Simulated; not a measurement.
# ThGe: a line through a two-coordinate scan

Aim: follow the energy of ThGe (Fm-3m, No. 225; 2 atoms in the cell) along one coordinate, amplitude of mode 4 (160 cm⁻¹), with the other held at normal strain along x = 4.67 %.

Computed with an electronic-structure code (DFT PBEsol, scalar-relativistic, plane waves, PAW, unless a step's input says otherwise).

## (1) The system as given

It takes space group Fm-3m (No. 225, cubic). Conventional cell: a = 6.013 Å, b = 6.013 Å, c = 6.013 Å, α = 90.00°, β = 90.00°, γ = 90.00°. Th (site symmetry m-3m) has 6 Ge at 3.01 Å as nearest neighbours. Ge (site symmetry m-3m) has 6 Th at 3.01 Å as nearest neighbours.

As a file:

```cif
data_structure
_symmetry_space_group_name_H-M 'P 1'
_symmetry_Int_Tables_number 1
_cell_length_a 4.2519
_cell_length_b 4.2519
_cell_length_c 4.2519
_cell_angle_alpha 60.000
_cell_angle_beta 60.000
_cell_angle_gamma 60.000
_cell_volume 54.36
loop_
_atom_site_label
_atom_site_type_symbol
_atom_site_fract_x
_atom_site_fract_y
_atom_site_fract_z
_atom_site_occupancy
Th1 Th 0.50000 0.50000 0.50000 1
Ge1 Ge 0.00000 0.00000 0.00000 1
```

This cell was relaxed beforehand with the same method: volume 27.18 Å³/atom, gap on the mesh none (metal).

## (2) What is varied

The energy is mapped over a normal mode and a strain (zone-centre modes of the cell shown) (x along [1 0 0], y along [0 1 0], z along [0 0 1] of the conventional cell).

First coordinate, amplitude of mode 4 (160 cm⁻¹), largest displacement in the unstrained cell: 11 values from −0.259 Å. Second coordinate, normal strain along x: 7 values from −7.00 %.

Nothing else is relaxed (the pattern is fixed in fractional coordinates). Energies count from the relaxed high-symmetry cell. Points are written as (first, second).

The modes come from a phonon run on the reference cell, made beforehand.

The patterns, per unit of each coordinate (Å):

```csv
atom,x1,y1,z1
Th1,-0.313,0.000,0.000
Ge2,1.000,0.000,0.000
```

## (3) Point (−0.259 Å, 4.67 %)

File input.yaml:

```yaml
crystal:
  lattice:
    - [0.0, 3.006562314, 3.006562314]
    - [3.1469687741, 0.0, 3.006562314]
    - [3.1469687741, 3.006562314, 0.0]
  atoms:
    - { symbol: Th, position: [0.4865179153, 0.5134820847, 0.5134820847] }
    - { symbol: Ge, position: [0.0430724484, -0.0430724484, -0.0430724484] }
basis:
  ecutwfc: 420
kpoints:
  mp_grid: { grid: [14, 14, 14] }
hamiltonian:
  xc: pbesol
scf:
  occupations: { method: gaussian, width: 0.15 }
output:
  forces: true
  stress: true
  eigenvalues: true
```

Run with:

```
> dft run input.yaml --threads 2 --pin off --max-ram 5120MiB --backend cpu --events-out ev --progress --plain --runs-dir out
```

Standard output, shortened:

```text
Warning: RAYON_NUM_THREADS=2 ignored (pool sized by the plan → 2); use --threads N
[...]
Pseudopotentials: kind: paw
Pseudopotential: Th, paw, valence charge 12, recommended cutoff 420 eV (normal), Th.paw
Pseudopotential: Ge, paw, valence charge 14, recommended cutoff 420 eV (normal), Ge.paw
Functional definition: PBEsol
[...]
Crystal: 2 atoms, lattice volume = 56.894 Å³
Basis set: ecut = 420 eV, 1131 PW (Γ), exchange–correlation on 60×60×60 points (8 copies of the dense FFT grid, shifted against one another)
Bands: 17, of which v1, the nominal top of the filled ones, is band 13 counted from 1 (12 counted from 0)
Symmetry: 8 space group operations
Space group: I4mm (ITA 107), of the structure as read, at distance tolerance 3.8e-5 Å
k-points: 244 of 2744 (time reversal used)
[...]
SCF iter   1: F=—  HF=-17310.871260 eV  |F-HF|=—  |Δ(HF+E_count)|=         —  Δρ=2.33e-3  dr2=2.03e-3  ethr=1.77e-3  ⟨swp⟩=4.0  Hψ=16729  notcnv=0
[...]
SCF iter   6: F=-17310.870536 eV  HF=-17310.870536 eV  |F-HF|=6.32e-9  |Δ(HF+E_count)|=   5.85e-7  Δρ=1.27e-5  dr2=6.90e-8  ethr=3.85e-10  ⟨swp⟩=6.6  Hψ=19677  notcnv=0
[...]
SCF converged after 6 iterations
Free energy (F): -17310.870536 eV
[...]
E sigma→0 (E₀):  -17310.868774 eV
Entropy (-TS):   -0.003523 eV (-1.761 meV/atom)
Fermi energy:    11.620569 eV
[...]
--- Forces (eV/Å), atoms counted from 1 ---
  atom   1  Th    -1.44352387     0.00000000     0.00000000
  atom   2  Ge     1.44353431     0.00000000     0.00000000
[...]
--- Stress (GPa, compression-positive) ---
        0.279607       0.000000       0.000000
        0.000000      -2.447636      -0.000000
        0.000000      -0.000000      -2.447636
  P = ⅓ Tr σ = -1.5386 GPa (-15.386 kbar)
--- Band table (eV; the first three rows and the last of 244) ---
  k-point 0: bands = ["-27.9561", "-11.6902", "-11.6686", "-11.6501", "-11.6501", "-11.6399", "-5.6474", "-5.5992", "-5.5992", "2.8093", "11.2997", "11.3632", "11.3632", "12.2626", "12.8831", "12.8831", "13.1264"]
[...]
```

It took 8.2 s on 2 threads of Arm Neoverse V2, shared host; peak memory 0.54 GiB.

On the map this point reads 271 meV.

## (4) Point (−0.207 Å, 4.67 %)

Changes to input.yaml since step 3:

```diff
@@ -6,4 +6,4 @@
   atoms:
-    - { symbol: Th, position: [0.4865179153, 0.5134820847, 0.5134820847] }
-    - { symbol: Ge, position: [0.0430724484, -0.0430724484, -0.0430724484] }
+    - { symbol: Th, position: [0.4892143322, 0.5107856678, 0.5107856678] }
+    - { symbol: Ge, position: [0.0344579587, -0.0344579587, -0.0344579587] }
 basis:
```

Run with:

```
> dft run input.yaml --threads 2 --pin off --max-ram 5120MiB --backend cpu --events-out ev --progress --plain --runs-dir out
```

Standard output, shortened:

```text
Warning: RAYON_NUM_THREADS=2 ignored (pool sized by the plan → 2); use --threads N
[...]
[... 4 set-up lines as earlier in the session ...]
[...]
Crystal: 2 atoms, lattice volume = 56.894 Å³
Basis set: ecut = 420 eV, 1131 PW (Γ), exchange–correlation on 60×60×60 points (8 copies of the dense FFT grid, shifted against one another)
Bands: 17, of which v1, the nominal top of the filled ones, is band 13 counted from 1 (12 counted from 0)
[... 2 set-up lines as earlier in the session ...]
k-points: 244 of 2744 (time reversal used)
[...]
SCF iter   1: F=—  HF=-17310.956796 eV  |F-HF|=—  |Δ(HF+E_count)|=         —  Δρ=2.21e-3  dr2=1.80e-3  ethr=1.77e-3  ⟨swp⟩=4.0  Hψ=16725  notcnv=0
[...]
SCF iter   6: F=-17310.956151 eV  HF=-17310.956151 eV  |F-HF|=2.74e-9  |Δ(HF+E_count)|=   6.44e-7  Δρ=1.28e-5  dr2=7.09e-8  ethr=3.85e-10  ⟨swp⟩=6.6  Hψ=19440  notcnv=0
[...]
SCF converged after 6 iterations
Free energy (F): -17310.956151 eV
[...]
E sigma→0 (E₀):  -17310.954293 eV
Entropy (-TS):   -0.003717 eV (-1.858 meV/atom)
Fermi energy:    11.618922 eV
[...]
--- Forces (eV/Å), atoms counted from 1 ---
  atom   1  Th    -0.98056413     0.00000000     0.00000000
  atom   2  Ge     0.98056952     0.00000000     0.00000000
[...]
--- Stress (GPa, compression-positive) ---
       -2.829186       0.000000       0.000000
        0.000000      -2.058198       0.000000
        0.000000       0.000000      -2.058198
  P = ⅓ Tr σ = -2.3152 GPa (-23.152 kbar)
--- Band table (eV; the first three rows and the last of 244) ---
  k-point 0: bands = ["-27.9647", "-11.6783", "-11.6696", "-11.6445", "-11.6445", "-11.6400", "-5.6327", "-5.6061", "-5.6061", "2.8033", "11.4046", "11.4849", "11.4849", "12.2566", "12.8084", "12.8084", "13.1249"]
[...]
```

Run time: 8.1 s. Hardware: 2 threads of Arm Neoverse V2, shared host; peak memory 0.54 GiB.

That is 186 meV from the zero.

## (5) Point (−0.155 Å, 4.67 %)

Changes to input.yaml since step 4:

```diff
@@ -6,4 +6,4 @@
   atoms:
-    - { symbol: Th, position: [0.4892143322, 0.5107856678, 0.5107856678] }
-    - { symbol: Ge, position: [0.0344579587, -0.0344579587, -0.0344579587] }
+    - { symbol: Th, position: [0.4919107492, 0.5080892508, 0.5080892508] }
+    - { symbol: Ge, position: [0.025843469, -0.025843469, -0.025843469] }
 basis:
```

Run with:

```
> dft run input.yaml --threads 2 --pin off --max-ram 5120MiB --backend cpu --events-out ev --progress --plain --runs-dir out
```

Standard output, shortened:

```text
Warning: RAYON_NUM_THREADS=2 ignored (pool sized by the plan → 2); use --threads N
[...]
[... 4 set-up lines as earlier in the session ...]
[...]
Crystal: 2 atoms, lattice volume = 56.894 Å³
Basis set: ecut = 420 eV, 1131 PW (Γ), exchange–correlation on 60×60×60 points (8 copies of the dense FFT grid, shifted against one another)
Bands: 17, of which v1, the nominal top of the filled ones, is band 13 counted from 1 (12 counted from 0)
[... 2 set-up lines as earlier in the session ...]
k-points: 244 of 2744 (time reversal used)
[...]
SCF iter   1: F=—  HF=-17311.013292 eV  |F-HF|=—  |Δ(HF+E_count)|=         —  Δρ=2.09e-3  dr2=1.68e-3  ethr=1.77e-3  ⟨swp⟩=4.0  Hψ=16710  notcnv=0
[...]
SCF iter   6: F=-17311.012674 eV  HF=-17311.012674 eV  |F-HF|=2.23e-9  |Δ(HF+E_count)|=   6.80e-7  Δρ=1.29e-5  dr2=7.50e-8  ethr=3.85e-10  ⟨swp⟩=6.4  Hψ=19270  notcnv=0
[...]
SCF converged after 6 iterations
Free energy (F): -17311.012674 eV
[...]
E sigma→0 (E₀):  -17311.010410 eV
Entropy (-TS):   -0.004528 eV (-2.264 meV/atom)
Fermi energy:    11.614402 eV
[...]
--- Forces (eV/Å), atoms counted from 1 ---
  atom   1  Th    -0.62400368     0.00000000     0.00000000
  atom   2  Ge     0.62400563     0.00000000     0.00000000
[...]
--- Stress (GPa, compression-positive) ---
       -5.183787       0.000000       0.000000
        0.000000      -1.710502      -0.000000
        0.000000      -0.000000      -1.710502
  P = ⅓ Tr σ = -2.8683 GPa (-28.683 kbar)
--- Band table (eV; the first three rows and the last of 244) ---
  k-point 0: bands = ["-27.9717", "-11.6742", "-11.6740", "-11.6445", "-11.6445", "-11.6438", "-5.6231", "-5.6113", "-5.6113", "2.7981", "11.4971", "11.5909", "11.5909", "12.2528", "12.7385", "12.7385", "13.1234"]
[...]
```

It took 8.1 s on 2 threads of Arm Neoverse V2, shared host; peak memory 0.54 GiB.

On the map this point reads 129 meV.

## (6) Point (−0.104 Å, 4.67 %)

Changes to input.yaml since step 5:

```diff
@@ -6,4 +6,4 @@
   atoms:
-    - { symbol: Th, position: [0.4919107492, 0.5080892508, 0.5080892508] }
-    - { symbol: Ge, position: [0.025843469, -0.025843469, -0.025843469] }
+    - { symbol: Th, position: [0.4946071661, 0.5053928339, 0.5053928339] }
+    - { symbol: Ge, position: [0.0172289793, -0.0172289793, -0.0172289793] }
 basis:
```

Run with:

```
> dft run input.yaml --threads 2 --pin off --max-ram 5120MiB --backend cpu --events-out ev --progress --plain --runs-dir out
```

Standard output, shortened:

```text
[...]
SCF converged after 6 iterations
Free energy (F): -17311.047218 eV
[...]
E sigma→0 (E₀):  -17311.044167 eV
Entropy (-TS):   -0.006103 eV (-3.052 meV/atom)
Fermi energy:    11.598690 eV
[...]
--- Forces (eV/Å), atoms counted from 1 ---
  atom   1  Th    -0.36045183     0.00000000     0.00000000
  atom   2  Ge     0.36045192     0.00000000     0.00000000
[...]
--- Stress (GPa, compression-positive) ---
       -6.843172       0.000000       0.000000
        0.000000      -1.432618      -0.000000
        0.000000      -0.000000      -1.432618
  P = ⅓ Tr σ = -3.2361 GPa (-32.361 kbar)
--- Band table (eV; the first three rows and the last of 244) ---
  k-point 0: bands = ["-27.9774", "-11.6815", "-11.6756", "-11.6506", "-11.6489", "-11.6489", "-5.6171", "-5.6155", "-5.6155", "2.7932", "11.5695", "11.6748", "11.6748", "12.2505", "12.6792", "12.6792", "13.1217"]
[...]
```

It took 8.4 s on 2 threads of Arm Neoverse V2, shared host; peak memory 0.54 GiB.

That is 95 meV from the zero.

## (7) Point (−0.052 Å, 4.67 %)

Changes to input.yaml since step 6:

```diff
@@ -6,4 +6,4 @@
   atoms:
-    - { symbol: Th, position: [0.4946071661, 0.5053928339, 0.5053928339] }
-    - { symbol: Ge, position: [0.0172289793, -0.0172289793, -0.0172289793] }
+    - { symbol: Th, position: [0.4973035831, 0.5026964169, 0.5026964169] }
+    - { symbol: Ge, position: [0.0086144897, -0.0086144897, -0.0086144897] }
 basis:
```

Run with:

```
> dft run input.yaml --threads 2 --pin off --max-ram 5120MiB --backend cpu --events-out ev --progress --plain --runs-dir out
```

Standard output, shortened:

```text
[...]
SCF converged after 6 iterations
Free energy (F): -17311.065609 eV
[...]
E sigma→0 (E₀):  -17311.061947 eV
Entropy (-TS):   -0.007323 eV (-3.661 meV/atom)
Fermi energy:    11.576877 eV
[...]
--- Forces (eV/Å), atoms counted from 1 ---
  atom   1  Th    -0.16443473     0.00000000     0.00000000
  atom   2  Ge     0.16443420     0.00000000     0.00000000
[...]
--- Stress (GPa, compression-positive) ---
       -7.838074       0.000000       0.000000
        0.000000      -1.250784       0.000000
        0.000000       0.000000      -1.250784
  P = ⅓ Tr σ = -3.4465 GPa (-34.465 kbar)
--- Band table (eV; the first three rows and the last of 244) ---
  k-point 0: bands = ["-27.9817", "-11.6883", "-11.6793", "-11.6570", "-11.6542", "-11.6542", "-5.6187", "-5.6187", "-5.6138", "2.7894", "11.6155", "11.7296", "11.7296", "12.2492", "12.6382", "12.6382", "13.1200"]
[...]
```

Run time: 8.2 s. Hardware: 2 threads of Arm Neoverse V2, shared host; peak memory 0.54 GiB.

On the map this point reads 76 meV.

## (8) Changing settings: mp_grid.shift [0.5, 0.5, 0.5]

Changes to input.yaml since step 7:

```diff
@@ -11,3 +11,3 @@
 kpoints:
-  mp_grid: { grid: [14, 14, 14] }
+  mp_grid: { grid: [14, 14, 14], shift: [0.5, 0.5, 0.5] }
 hamiltonian:
@@ -18,3 +18,3 @@
   forces: true
+  eigenvalues: true
   stress: true
-  eigenvalues: true
```

Run with:

```
> dft run input.yaml --threads 2 --pin off --max-ram 5120MiB --backend cpu --events-out ev --progress --plain --runs-dir out
```

Standard output, shortened:

```text
Warning: crystal.symmetry: narrowed to the stabiliser of the k-point mesh — unitary ops 8 → 2; excluded 6 operations that carry a point of the 14×14×14 mesh (shift [0.5, 0.5, 0.5]) off the mesh (the run samples exactly the mesh kpoints.mp_grid names, as under crystal.symmetry.detect: [...]
Warning: RAYON_NUM_THREADS=2 ignored (pool sized by the plan → 2); use --threads N
[...]
[... 4 set-up lines as earlier in the session ...]
[...]
Crystal: 2 atoms, lattice volume = 56.894 Å³
Basis set: ecut = 420 eV, 1131 PW (Γ), exchange–correlation on 60×60×60 points (8 copies of the dense FFT grid, shifted against one another)
Bands: 17, of which v1, the nominal top of the filled ones, is band 13 counted from 1 (12 counted from 0)
Symmetry: 2 space group operations
k-points: 735 of 2744 (time reversal used)
[...]
SCF iter   1: F=—  HF=-17311.066469 eV  |F-HF|=—  |Δ(HF+E_count)|=         —  Δρ=1.88e-3  dr2=1.70e-3  ethr=1.77e-3  ⟨swp⟩=4.0  Hψ=50412  notcnv=0
[...]
SCF iter   6: F=-17311.065782 eV  HF=-17311.065782 eV  |F-HF|=4.21e-9  |Δ(HF+E_count)|=   5.49e-7  Δρ=1.11e-5  dr2=6.96e-8  ethr=3.85e-10  ⟨swp⟩=6.5  Hψ=57864  notcnv=0
[...]
SCF converged after 6 iterations
Free energy (F): -17311.065782 eV
[...]
E sigma→0 (E₀):  -17311.062286 eV
Entropy (-TS):   -0.006993 eV (-3.497 meV/atom)
Fermi energy:    11.577555 eV
[...]
--- Forces (eV/Å), atoms counted from 1 ---
  atom   1  Th    -0.16470130     0.00007983     0.00007983
  atom   2  Ge     0.16470021    -0.00007980    -0.00007980
[...]
--- Stress (GPa, compression-positive) ---
       -7.842901      -0.003395      -0.003395
       -0.003395      -1.246201      -0.009768
       -0.003395      -0.009768      -1.246201
  P = ⅓ Tr σ = -3.4451 GPa (-34.451 kbar)
--- Band table (eV; the first three rows and the last of 735) ---
  k-point 0: bands = ["-27.9816", "-11.6881", "-11.6793", "-11.6565", "-11.6541", "-11.6538", "-5.6264", "-5.6185", "-5.6154", "2.8121", "11.5420", "11.6700", "11.6899", "12.2732", "12.6192", "12.6516", "13.1736"]
[...]
```

Run time: 25 s. Hardware: 2 threads of Arm Neoverse V2, shared host; peak memory 0.96 GiB.

```csv
run,ending,energy change,pressure (GPa),gap (eV),force (eV/Å),cycles,time
step 7,converged,0,-3.4,0.00,0.16,6,8.2 s
variant,converged,-0.1 meV/atom,-3.4,0.00,0.16,6,25 s
```

Changing the k-point mesh hardly moves the energy: -0.1 meV/atom. Cost: 25 s against 8.2 s.

## (9) Grid point (0.000 Å, 4.67 %)

Changes to input.yaml since step 7:

```diff
@@ -6,4 +6,4 @@
   atoms:
-    - { symbol: Th, position: [0.4973035831, 0.5026964169, 0.5026964169] }
-    - { symbol: Ge, position: [0.0086144897, -0.0086144897, -0.0086144897] }
+    - { symbol: Th, position: [0.5, 0.5, 0.5] }
+    - { symbol: Ge, position: [0.0, 0.0, 0.0] }
 basis:
```

Run with:

```
> dft run input.yaml --threads 2 --pin off --max-ram 5120MiB --backend cpu --events-out ev --progress --plain --runs-dir out
```

Standard output, shortened:

```text
[...]
SCF converged after 6 iterations
Free energy (F): -17311.071376 eV
[...]
E sigma→0 (E₀):  -17311.067548 eV
Entropy (-TS):   -0.007656 eV (-3.828 meV/atom)
Fermi energy:    11.566682 eV
[...]
--- Forces (eV/Å), atoms counted from 1 ---
  atom   1  Th     0.00000000     0.00000000    -0.00000000
  atom   2  Ge     0.00000000    -0.00000000     0.00000000
[...]
--- Stress (GPa, compression-positive) ---
       -8.172038       0.000000       0.000000
        0.000000      -1.186959       0.000000
        0.000000      -0.000000      -1.186959
  P = ⅓ Tr σ = -3.5153 GPa (-35.153 kbar)
--- Band table (eV; the first three rows and the last of 244) ---
  k-point 0: bands = ["-27.9834", "-11.6910", "-11.6812", "-11.6596", "-11.6565", "-11.6565", "-5.6200", "-5.6200", "-5.6128", "2.7880", "11.6313", "11.7488", "11.7488", "12.2488", "12.6234", "12.6234", "13.1193"]
[...]
```

Run time: 4.8 s. Hardware: 2 threads of Arm Neoverse V2, shared host; peak memory 0.49 GiB.

Energy on the map's scale: 70 meV.

## (10) What came out

```
amplitude of mode 4 (160 cm⁻¹), largest displacement in the unstrained cell (Å)  step  energy (meV)  slope (meV per Å)  pressure (GPa)  largest force on an atom (eV/Å)
                                                                         −0.259     3           271              −1984           −1.54                             1.44
                                                                         −0.207     4           186              −1348           −2.31                             0.98
                                                                         −0.155     5           129               −858           −2.87                             0.62
                                                                         −0.104     6            95               −495           −3.24                             0.36
                                                                         −0.052     7            76               −226           −3.45                             0.16
                                                                          0.000     9            70                  0           −3.52                             0.00
                                                                          0.052     –            76                226           −3.45                             0.16
                                                                          0.104     –            95                495           −3.24                             0.36
                                                                          0.155     –           129                858           −2.87                             0.62
                                                                          0.207     –           186               1348           −2.31                             0.98
                                                                          0.259     –           271               1984           −1.54                             1.44
```

Energies count from the relaxed high-symmetry cell. Rows without a step come from runs not printed here or follow by symmetry. Slopes come from the forces (and the stress, where the cell changes), not from differences of energies.

```csv
run,outcome
"step 8, run with mp_grid.shift [0.5, 0.5, 0.5] (against step 7)",-0.1 meV/atom
```

The lowest point of the line is at 0.000 Å, 70 meV from the zero. The highest point computed, at −0.259 Å, lies 201 meV above the lowest. This is one cut through a surface in two coordinates; the map's lowest point lies off it. With the other coordinates free, the energies away from the reference would be the same or lower. The runs treat Th without spin-orbit coupling.
